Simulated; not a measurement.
# BN (Qingsongite): a point defect seen from the nuclei (Au on a B site), part 3 of 3

Wanted: the field gradients around Au on a B site in BN (Qingsongite), cell charge 0, before and after the neighbours move. The cell is a supercell built from an entry of the Crystallography Open Database (COD). Planned: a single point, then a relaxation, then a check of preconditioner.

DFT, PBE, plane-wave PAW, default files, scalar-relativistic, as far as a step names no other.

**4. A check on settings: scf.mixing.preconditioner = ldos**

input.yaml

```yaml
crystal:
  lattice:
    - [0.0, 5.4225, 5.4225]
    - [5.4225, 0.0, 5.4225]
    - [5.4225, 5.4225, 0.0]
  atoms:
    - { symbol: Au, position: [0.0, 0.0, 0.0] }
    - { symbol: B, position: [0.0, 0.0, 0.3333333333] }
    - { symbol: B, position: [0.0, 0.0, 0.6666666667] }
    - { symbol: B, position: [0.0, 0.3333333333, 0.0] }
    - { symbol: B, position: [0.0, 0.3333333333, 0.3333333333] }
    - { symbol: B, position: [0.0, 0.3333333333, 0.6666666667] }
    - { symbol: B, position: [0.0, 0.6666666667, 0.0] }
    - { symbol: B, position: [0.0, 0.6666666667, 0.3333333333] }
    - { symbol: B, position: [0.0, 0.6666666667, 0.6666666667] }
    - { symbol: B, position: [0.3333333333, 0.0, 0.0] }
    - { symbol: B, position: [0.3333333333, 0.0, 0.3333333333] }
    - { symbol: B, position: [0.3333333333, 0.0, 0.6666666667] }
    - { symbol: B, position: [0.3333333333, 0.3333333333, 0.0] }
    - { symbol: B, position: [0.3333333333, 0.3333333333, 0.3333333333] }
    - { symbol: B, position: [0.3333333333, 0.3333333333, 0.6666666667] }
    - { symbol: B, position: [0.3333333333, 0.6666666667, 0.0] }
    - { symbol: B, position: [0.3333333333, 0.6666666667, 0.3333333333] }
    - { symbol: B, position: [0.3333333333, 0.6666666667, 0.6666666667] }
    - { symbol: B, position: [0.6666666667, 0.0, 0.0] }
    - { symbol: B, position: [0.6666666667, 0.0, 0.3333333333] }
    - { symbol: B, position: [0.6666666667, 0.0, 0.6666666667] }
    - { symbol: B, position: [0.6666666667, 0.3333333333, 0.0] }
    - { symbol: B, position: [0.6666666667, 0.3333333333, 0.3333333333] }
    - { symbol: B, position: [0.6666666667, 0.3333333333, 0.6666666667] }
    - { symbol: B, position: [0.6666666667, 0.6666666667, 0.0] }
    - { symbol: B, position: [0.6666666667, 0.6666666667, 0.3333333333] }
    - { symbol: B, position: [0.6666666667, 0.6666666667, 0.6666666667] }
    - { symbol: "N", position: [0.0833333333, 0.0833333333, 0.0833333333] }
    - { symbol: "N", position: [0.0833333333, 0.0833333333, 0.4166666667] }
    - { symbol: "N", position: [0.0833333333, 0.0833333333, 0.75] }
    - { symbol: "N", position: [0.0833333333, 0.4166666667, 0.0833333333] }
    - { symbol: "N", position: [0.0833333333, 0.4166666667, 0.4166666667] }
    - { symbol: "N", position: [0.0833333333, 0.4166666667, 0.75] }
    - { symbol: "N", position: [0.0833333333, 0.75, 0.0833333333] }
    - { symbol: "N", position: [0.0833333333, 0.75, 0.4166666667] }
    - { symbol: "N", position: [0.0833333333, 0.75, 0.75] }
    - { symbol: "N", position: [0.4166666667, 0.0833333333, 0.0833333333] }
    - { symbol: "N", position: [0.4166666667, 0.0833333333, 0.4166666667] }
    - { symbol: "N", position: [0.4166666667, 0.0833333333, 0.75] }
    - { symbol: "N", position: [0.4166666667, 0.4166666667, 0.0833333333] }
    - { symbol: "N", position: [0.4166666667, 0.4166666667, 0.4166666667] }
    - { symbol: "N", position: [0.4166666667, 0.4166666667, 0.75] }
    - { symbol: "N", position: [0.4166666667, 0.75, 0.0833333333] }
    - { symbol: "N", position: [0.4166666667, 0.75, 0.4166666667] }
    - { symbol: "N", position: [0.4166666667, 0.75, 0.75] }
    - { symbol: "N", position: [0.75, 0.0833333333, 0.0833333333] }
    - { symbol: "N", position: [0.75, 0.0833333333, 0.4166666667] }
    - { symbol: "N", position: [0.75, 0.0833333333, 0.75] }
    - { symbol: "N", position: [0.75, 0.4166666667, 0.0833333333] }
    - { symbol: "N", position: [0.75, 0.4166666667, 0.4166666667] }
    - { symbol: "N", position: [0.75, 0.4166666667, 0.75] }
    - { symbol: "N", position: [0.75, 0.75, 0.0833333333] }
    - { symbol: "N", position: [0.75, 0.75, 0.4166666667] }
    - { symbol: "N", position: [0.75, 0.75, 0.75] }
kpoints:
  mp_grid: { grid: [3, 3, 3] }
scf:
  occupations: { method: fermi_dirac, width: 0.01 }
  mixing: { preconditioner: ldos }
hamiltonian:
  xc: pbe
  pseudopotentials: { kind: paw }
output:
  forces: true
  stress: true
  populations: true
  efg:
    quadrupole_moments_barn: { Au: 0.547, B: 0.04059, "N": 0.02044 }
    contact_densities: true
```

Launch:

```sh
> dft run input.yaml --threads 1 --pin off --max-ram 3072MiB --backend cpu --events-out ev --progress --plain --runs-dir out
```

Standard output:

```text
Warning: RAYON_NUM_THREADS=1 ignored (pool sized by the plan → 1); use --threads N
Au: output.efg is read without spin–orbit coupling, which moves field gradients at and beside such atoms by some per cent and up to a factor of two; PAW files take it under magnetization.noncollinear and magnetization.spin_orbit
[... 10 set-up lines as earlier in the session ...]
Crystal: 54 atoms, lattice volume = 318.881 Å³
Basis set: ecut = 420 eV, 6231 PW (Γ), exchange–correlation on 108×108×108 points (8 copies of the dense FFT grid, shifted against one another)
Bands: 170, of which v1, the nominal top of the filled ones, is band 116 counted from 1 (115 counted from 0)
[... 2 set-up lines as earlier in the session ...]
k-points: 4 of 27 (time reversal used)
[... 10 set-up lines as earlier in the session ...]
SCF iter   1: F=—  HF=-27601.957594 eV  |F-HF|=—  |Δ(HF+E_count)|=         —  Δρ=1.84e-2  dr2=3.86e0  ethr=1.77e-3  ⟨swp⟩=6.0  Hψ=2835  notcnv=0  defer=123
SCF iter   2: F=—  HF=-27601.589390 eV  |F-HF|=—  |Δ(HF+E_count)|=   3.68e-1  Δρ=1.72e-2  dr2=2.34e0  ethr=1.66e-3  ⟨swp⟩=2.0  Hψ=812  notcnv=0  defer=185
SCF iter   3: F=—  HF=-27601.482926 eV  |F-HF|=—  |Δ(HF+E_count)|=   1.06e-1  Δρ=1.49e-2  dr2=2.04e0  ethr=1.01e-3  ⟨swp⟩=2.0  Hψ=753  notcnv=0  defer=185
SCF iter   4: F=—  HF=-27601.235765 eV  |F-HF|=—  |Δ(HF+E_count)|=   2.47e-1  Δρ=1.19e-2  dr2=9.70e-1  ethr=8.80e-4  ⟨swp⟩=2.8  Hψ=757  notcnv=0  defer=185
[... 18 lines left out ...]
SCF iter  23: F=—  HF=-27601.012117 eV  |F-HF|=—  |Δ(HF+E_count)|=   1.83e-7  Δρ=1.26e-5  dr2=6.15e-7  ethr=4.83e-10  ⟨swp⟩=2.0  Hψ=676  notcnv=0  defer=185
SCF iter  24: F=—  HF=-27601.012117 eV  |F-HF|=—  |Δ(HF+E_count)|=   8.30e-8  Δρ=8.09e-6  dr2=1.95e-7  ethr=2.65e-10  ⟨swp⟩=2.0  Hψ=840  notcnv=0  defer=185
SCF iter  25: F=-27601.012117 eV  HF=-27601.012117 eV  |F-HF|=5.78e-8  |Δ(HF+E_count)|=   3.78e-9  Δρ=5.12e-6  dr2=8.29e-8  ethr=4.31e-11  ⟨swp⟩=18.5  Hψ=4210  notcnv=0
SCF 1 converged in 25 iterations: F = -27601.012117 eV  dr2 = 8.29e-8
SCF converged after 25 iterations
Free energy (F): -27601.012117 eV
Harris-Foulkes:  -27601.012117 eV  (|F-HF|=5.78e-8)
Internal energy: -27601.002564 eV  (E = F + TS)
E sigma→0 (E₀):  -27601.007340 eV
Entropy (-TS):   -0.009553 eV (-0.177 meV/atom)
Fermi energy:    15.427174 eV
--- Per-component energies (eV) ---
[... 14 lines left out ...]
--- Forces (eV/Å), atoms counted from 1 ---
  atom   1  Au    -0.00000000     0.00000000    -0.00000000
  atom   2  B      0.40515520     0.40515520     0.43788491
  atom   3  B     -0.40515520    -0.40515520     0.43788491
  atom   4  B      0.40515520     0.43788491     0.40515520
  atom   5  B     -0.03132987     0.03132987     0.03132987
  atom   6  B     -0.43788491    -0.40515520     0.40515520
[... 48 lines left out ...]
  max |Σ_I F_I| component: 1.16e-14 eV/Å
--- Stress (GPa, compression-positive) ---
       41.475502       0.000000       0.000000
        0.000000      41.475502      -0.000000
        0.000000      -0.000000      41.475502
  P = ⅓ Tr σ = 41.4755 GPa (414.755 kbar)
--- PAW observables at the nuclei: V_zz in 10²¹ V/m², potentials from the cell's mean, atoms counted from 1 ---
  atom   1  Au V_zz =    -0.000000   η = 0.0000   by run symmetry: forbidden   C_q = -0.0000 MHz
            electrostatic potential = -16451.566919 V   contact ρ = 13079300.239550 e/Å³
  atom   2  B  V_zz =    -0.192723   η = 0.9051   by run symmetry: allowed   C_q = -0.1891 MHz
            electrostatic potential = -329.025189 V   contact ρ = 486.002958 e/Å³
  atom   3  B  V_zz =    -0.192723   η = 0.9051   by run symmetry: allowed   C_q = -0.1891 MHz
            electrostatic potential = -329.025189 V   contact ρ = 486.002958 e/Å³
  atom   4  B  V_zz =    -0.192723   η = 0.9051   by run symmetry: allowed   C_q = -0.1891 MHz
            electrostatic potential = -329.025189 V   contact ρ = 486.002958 e/Å³
  atom   5  B  V_zz =    +0.028952   η = 0.0000   by run symmetry: allowed   C_q = +0.0284 MHz
            electrostatic potential = -329.067889 V   contact ρ = 485.910482 e/Å³
  atom   6  B  V_zz =    -0.192723   η = 0.9051   by run symmetry: allowed   C_q = -0.1891 MHz
            electrostatic potential = -329.025189 V   contact ρ = 486.002958 e/Å³
  atom   7  B  V_zz =    -0.192723   η = 0.9051   by run symmetry: allowed   C_q = -0.1891 MHz
            electrostatic potential = -329.025189 V   contact ρ = 486.002958 e/Å³
  atom   8  B  V_zz =    -0.192723   η = 0.9051   by run symmetry: allowed   C_q = -0.1891 MHz
            electrostatic potential = -329.025189 V   contact ρ = 486.002958 e/Å³
  atom   9  B  V_zz =    -0.036917   η = 0.0000   by run symmetry: allowed   C_q = -0.0362 MHz
            electrostatic potential = -328.829320 V   contact ρ = 485.889937 e/Å³
  atom  10  B  V_zz =    -0.192723   η = 0.9051   by run symmetry: allowed   C_q = -0.1891 MHz
            electrostatic potential = -329.025189 V   contact ρ = 486.002958 e/Å³
  atom  11  B  V_zz =    +0.028952   η = 0.0000   by run symmetry: allowed   C_q = +0.0284 MHz
            electrostatic potential = -329.067889 V   contact ρ = 485.910482 e/Å³
  atom  12  B  V_zz =    -0.192723   η = 0.9051   by run symmetry: allowed   C_q = -0.1891 MHz
            electrostatic potential = -329.025189 V   contact ρ = 486.002958 e/Å³
  atom  13  B  V_zz =    +0.028952   η = 0.0000   by run symmetry: allowed   C_q = +0.0284 MHz
            electrostatic potential = -329.067889 V   contact ρ = 485.910482 e/Å³
  atom  14  B  V_zz =    +0.028952   η = 0.0000   by run symmetry: allowed   C_q = +0.0284 MHz
            electrostatic potential = -329.067889 V   contact ρ = 485.910482 e/Å³
  atom  15  B  V_zz =    -0.029555   η = 0.4180   by run symmetry: allowed   C_q = -0.0290 MHz
            electrostatic potential = -328.956187 V   contact ρ = 485.907857 e/Å³
  atom  16  B  V_zz =    -0.192723   η = 0.9051   by run symmetry: allowed   C_q = -0.1891 MHz
            electrostatic potential = -329.025189 V   contact ρ = 486.002958 e/Å³
  atom  17  B  V_zz =    -0.029555   η = 0.4180   by run symmetry: allowed   C_q = -0.0290 MHz
            electrostatic potential = -328.956187 V   contact ρ = 485.907857 e/Å³
  atom  18  B  V_zz =    -0.029555   η = 0.4180   by run symmetry: allowed   C_q = -0.0290 MHz
            electrostatic potential = -328.956187 V   contact ρ = 485.907857 e/Å³
  atom  19  B  V_zz =    -0.192723   η = 0.9051   by run symmetry: allowed   C_q = -0.1891 MHz
            electrostatic potential = -329.025189 V   contact ρ = 486.002958 e/Å³
  atom  20  B  V_zz =    -0.192723   η = 0.9051   by run symmetry: allowed   C_q = -0.1891 MHz
            electrostatic potential = -329.025189 V   contact ρ = 486.002958 e/Å³
  atom  21  B  V_zz =    -0.036917   η = 0.0000   by run symmetry: allowed   C_q = -0.0362 MHz
            electrostatic potential = -328.829320 V   contact ρ = 485.889937 e/Å³
  atom  22  B  V_zz =    -0.192723   η = 0.9051   by run symmetry: allowed   C_q = -0.1891 MHz
            electrostatic potential = -329.025189 V   contact ρ = 486.002958 e/Å³
  atom  23  B  V_zz =    -0.029555   η = 0.4180   by run symmetry: allowed   C_q = -0.0290 MHz
            electrostatic potential = -328.956187 V   contact ρ = 485.907857 e/Å³
  atom  24  B  V_zz =    -0.029555   η = 0.4180   by run symmetry: allowed   C_q = -0.0290 MHz
            electrostatic potential = -328.956187 V   contact ρ = 485.907857 e/Å³
  atom  25  B  V_zz =    -0.036917   η = 0.0000   by run symmetry: allowed   C_q = -0.0362 MHz
            electrostatic potential = -328.829320 V   contact ρ = 485.889937 e/Å³
  atom  26  B  V_zz =    -0.029555   η = 0.4180   by run symmetry: allowed   C_q = -0.0290 MHz
            electrostatic potential = -328.956187 V   contact ρ = 485.907857 e/Å³
  atom  27  B  V_zz =    -0.036917   η = 0.0000   by run symmetry: allowed   C_q = -0.0362 MHz
            electrostatic potential = -328.829320 V   contact ρ = 485.889937 e/Å³
  atom  28  N  V_zz =    +0.060594   η = 0.0000   by run symmetry: allowed   C_q = +0.0299 MHz
            electrostatic potential = -519.033153 V   contact ρ = 1412.145939 e/Å³
  atom  29  N  V_zz =    +0.149594   η = 0.1203   by run symmetry: allowed   C_q = +0.0739 MHz
            electrostatic potential = -519.358546 V   contact ρ = 1411.671863 e/Å³
  atom  30  N  V_zz =    +0.060594   η = 0.0000   by run symmetry: allowed   C_q = +0.0299 MHz
            electrostatic potential = -519.033153 V   contact ρ = 1412.145939 e/Å³
  atom  31  N  V_zz =    +0.149594   η = 0.1203   by run symmetry: allowed   C_q = +0.0739 MHz
            electrostatic potential = -519.358546 V   contact ρ = 1411.671863 e/Å³
  atom  32  N  V_zz =    +0.149594   η = 0.1203   by run symmetry: allowed   C_q = +0.0739 MHz
            electrostatic potential = -519.358546 V   contact ρ = 1411.671863 e/Å³
  atom  33  N  V_zz =    +0.237239   η = 0.6419   by run symmetry: allowed   C_q = +0.1173 MHz
            electrostatic potential = -519.109169 V   contact ρ = 1411.282340 e/Å³
  atom  34  N  V_zz =    +0.060594   η = 0.0000   by run symmetry: allowed   C_q = +0.0299 MHz
            electrostatic potential = -519.033153 V   contact ρ = 1412.145939 e/Å³
  atom  35  N  V_zz =    +0.237239   η = 0.6419   by run symmetry: allowed   C_q = +0.1173 MHz
            electrostatic potential = -519.109169 V   contact ρ = 1411.282340 e/Å³
  atom  36  N  V_zz =    +0.237239   η = 0.6419   by run symmetry: allowed   C_q = +0.1173 MHz
            electrostatic potential = -519.109169 V   contact ρ = 1411.282340 e/Å³
  atom  37  N  V_zz =    +0.149594   η = 0.1203   by run symmetry: allowed   C_q = +0.0739 MHz
            electrostatic potential = -519.358546 V   contact ρ = 1411.671863 e/Å³
  atom  38  N  V_zz =    +0.149594   η = 0.1203   by run symmetry: allowed   C_q = +0.0739 MHz
            electrostatic potential = -519.358546 V   contact ρ = 1411.671863 e/Å³
  atom  39  N  V_zz =    +0.237239   η = 0.6419   by run symmetry: allowed   C_q = +0.1173 MHz
            electrostatic potential = -519.109169 V   contact ρ = 1411.282340 e/Å³
  atom  40  N  V_zz =    +0.149594   η = 0.1203   by run symmetry: allowed   C_q = +0.0739 MHz
            electrostatic potential = -519.358546 V   contact ρ = 1411.671863 e/Å³
  atom  41  N  V_zz =    -0.097044   η = 0.0000   by run symmetry: allowed   C_q = -0.0480 MHz
            electrostatic potential = -519.208427 V   contact ρ = 1411.228783 e/Å³
  atom  42  N  V_zz =    -0.097044   η = 0.0000   by run symmetry: allowed   C_q = -0.0480 MHz
            electrostatic potential = -519.208427 V   contact ρ = 1411.228783 e/Å³
  atom  43  N  V_zz =    +0.237239   η = 0.6419   by run symmetry: allowed   C_q = +0.1173 MHz
            electrostatic potential = -519.109169 V   contact ρ = 1411.282340 e/Å³
  atom  44  N  V_zz =    -0.097044   η = 0.0000   by run symmetry: allowed   C_q = -0.0480 MHz
            electrostatic potential = -519.208427 V   contact ρ = 1411.228783 e/Å³
  atom  45  N  V_zz =    +0.237239   η = 0.6419   by run symmetry: allowed   C_q = +0.1173 MHz
            electrostatic potential = -519.109169 V   contact ρ = 1411.282340 e/Å³
  atom  46  N  V_zz =    +0.060594   η = 0.0000   by run symmetry: allowed   C_q = +0.0299 MHz
            electrostatic potential = -519.033153 V   contact ρ = 1412.145939 e/Å³
  atom  47  N  V_zz =    +0.237239   η = 0.6419   by run symmetry: allowed   C_q = +0.1173 MHz
            electrostatic potential = -519.109169 V   contact ρ = 1411.282340 e/Å³
  atom  48  N  V_zz =    +0.237239   η = 0.6419   by run symmetry: allowed   C_q = +0.1173 MHz
            electrostatic potential = -519.109169 V   contact ρ = 1411.282340 e/Å³
  atom  49  N  V_zz =    +0.237239   η = 0.6419   by run symmetry: allowed   C_q = +0.1173 MHz
            electrostatic potential = -519.109169 V   contact ρ = 1411.282340 e/Å³
  atom  50  N  V_zz =    -0.097044   η = 0.0000   by run symmetry: allowed   C_q = -0.0480 MHz
            electrostatic potential = -519.208427 V   contact ρ = 1411.228783 e/Å³
  atom  51  N  V_zz =    +0.237239   η = 0.6419   by run symmetry: allowed   C_q = +0.1173 MHz
            electrostatic potential = -519.109169 V   contact ρ = 1411.282340 e/Å³
  atom  52  N  V_zz =    +0.237239   η = 0.6419   by run symmetry: allowed   C_q = +0.1173 MHz
            electrostatic potential = -519.109169 V   contact ρ = 1411.282340 e/Å³
  atom  53  N  V_zz =    +0.237239   η = 0.6419   by run symmetry: allowed   C_q = +0.1173 MHz
            electrostatic potential = -519.109169 V   contact ρ = 1411.282340 e/Å³
  atom  54  N  V_zz =    -0.000000   η = 0.0000   by run symmetry: forbidden   C_q = -0.0000 MHz
            electrostatic potential = -519.144081 V   contact ρ = 1411.343399 e/Å³
--- Band table (eV) ---
[... 4 lines left out ...]
--- Löwdin populations: 54 sites ---
  site symbol       q [e]
[... 54 lines left out ...]
  spilling = 0.004683 (of n_electrons = 232.000000)
```

It took 73 s on 1 thread of Arm Neoverse V1, shared host; peak memory 0.72 GiB.

The run ends with no gap over 0.1 eV on the mesh, largest force 31.613 eV/Å, pressure 41.5 GPa.

What changed since step 2 (V_zz in 10²¹ V/m²):

```
site          atoms  V_zz, PBE  V_zz, preconditioner ldos  η, PBE  η, preconditioner ldos
  Au              1       0.00                       0.00       –                       –
 N28  28, 30, 34, …      0.061                      0.061    0.00                    0.00
  B2     2, 3, 4, …      -0.19                      -0.19    0.90                    0.91
 N33  33, 35, 36, …       0.24                       0.24    0.64                    0.64
 B15  15, 17, 18, …     -0.030                     -0.030    0.42                    0.42
 N29  29, 31, 32, …       0.15                       0.15    0.12                    0.12
  B5   5, 11, 13, …      0.029                      0.029    0.00                    0.00
  B9   9, 21, 25, …     -0.037                     -0.037    0.00                    0.00
 N41  41, 42, 44, …     -0.097                     -0.097    0.00                    0.00
 N54             54       0.00                       0.00       –                       –
```

The sizes of the gradients above 0.15 moved by less than 0.1 % at any site. The free energy stayed within 0.1 meV/atom.

**5. Spectra that follow from step 3**

¹¹B (I = 3/2, Q = 40.59 mb) in zero field: pure quadrupole lines, for atoms at rest. Strengths are squared matrix elements for a powder, against the strongest line of the same site.

```
site  count  line (MHz)  strength
  B2     12       0.153      1.00
 B15      6       0.025      1.00
  B5      4       0.014      1.00
  B9      4       0.013      1.00
```

**6. Summary of results**

What follows sums up all 3 parts.

```
                                                                   quantity                                                                                                                                                                           value
                                                             state (step 3)                                                                                                     no gap over 0.1 eV on the mesh, largest force 0.011 eV/Å, pressure 23.0 GPa
                                           V_zz by site, step 3 (10²¹ V/m²)                                                                                            Au 0.00, N28 0.58, B2 0.30, N33 0.37, B15 -0.050, N29 -1.36, B5 -0.029, B9 -0.027, …
                                                largest C_Q in size, step 3                                                                                                                                                           0.674 MHz, ¹⁴N at N29
                                       step 3 (ions relaxed) against step 2  over a factor of two in the median, over a factor of two at the site that moves most (small gradients counted from 0.15; N29, 0.15 to -1.36), with a change of sign at B2, N29
step 4 (scf.mixing.preconditioner = ldos) against step 2, before relaxation                                                                                                                                                     less than 0.1 % at any site
```

What this shows: Site N29 (4 B at 1.52–1.57 Å) carries the largest gradient. The runs allow no spin. The relaxation kept the symmetry F-43m, so a distorted place of lower energy may have been missed. With states at the Fermi level, this mesh doesn't settle the gradients near the defect. The cell stands at 23 GPa, so host cell and defect together are far from ambient conditions, and the values don't describe a crystal at zero pressure. Relaxing moved atoms by up to 0.36 Å and single gradients by over a factor of two in size at the worst site (over a factor of two in the median) (gradients over 0.15 counted), so at some sites the starting positions were a poor guide. The ¹¹B zero-field lines reach up to 0.153 MHz, too low for direct NQR; such couplings are read from NMR line shapes. The run isn't spin-polarised, and a state with spin may lie lower. The defect repeats with the cell of 54 atoms, so it feels its images: sites between two images don't show the values beside a lone defect, and zeros or small values of η there can come from the images' arrangement. The relaxation keeps the site symmetry -43m of the start, so the impurity can't leave its site; a distortion that would localise the carrier isn't explored. The defect cell has no gap above 0.1 eV on its mesh, so the values hang on the smearing and the k-mesh. The cell keeps the host's lattice, where the PBE pressure is 23 GPa. The program warns that gradients near heavy atoms lack spin–orbit coupling.
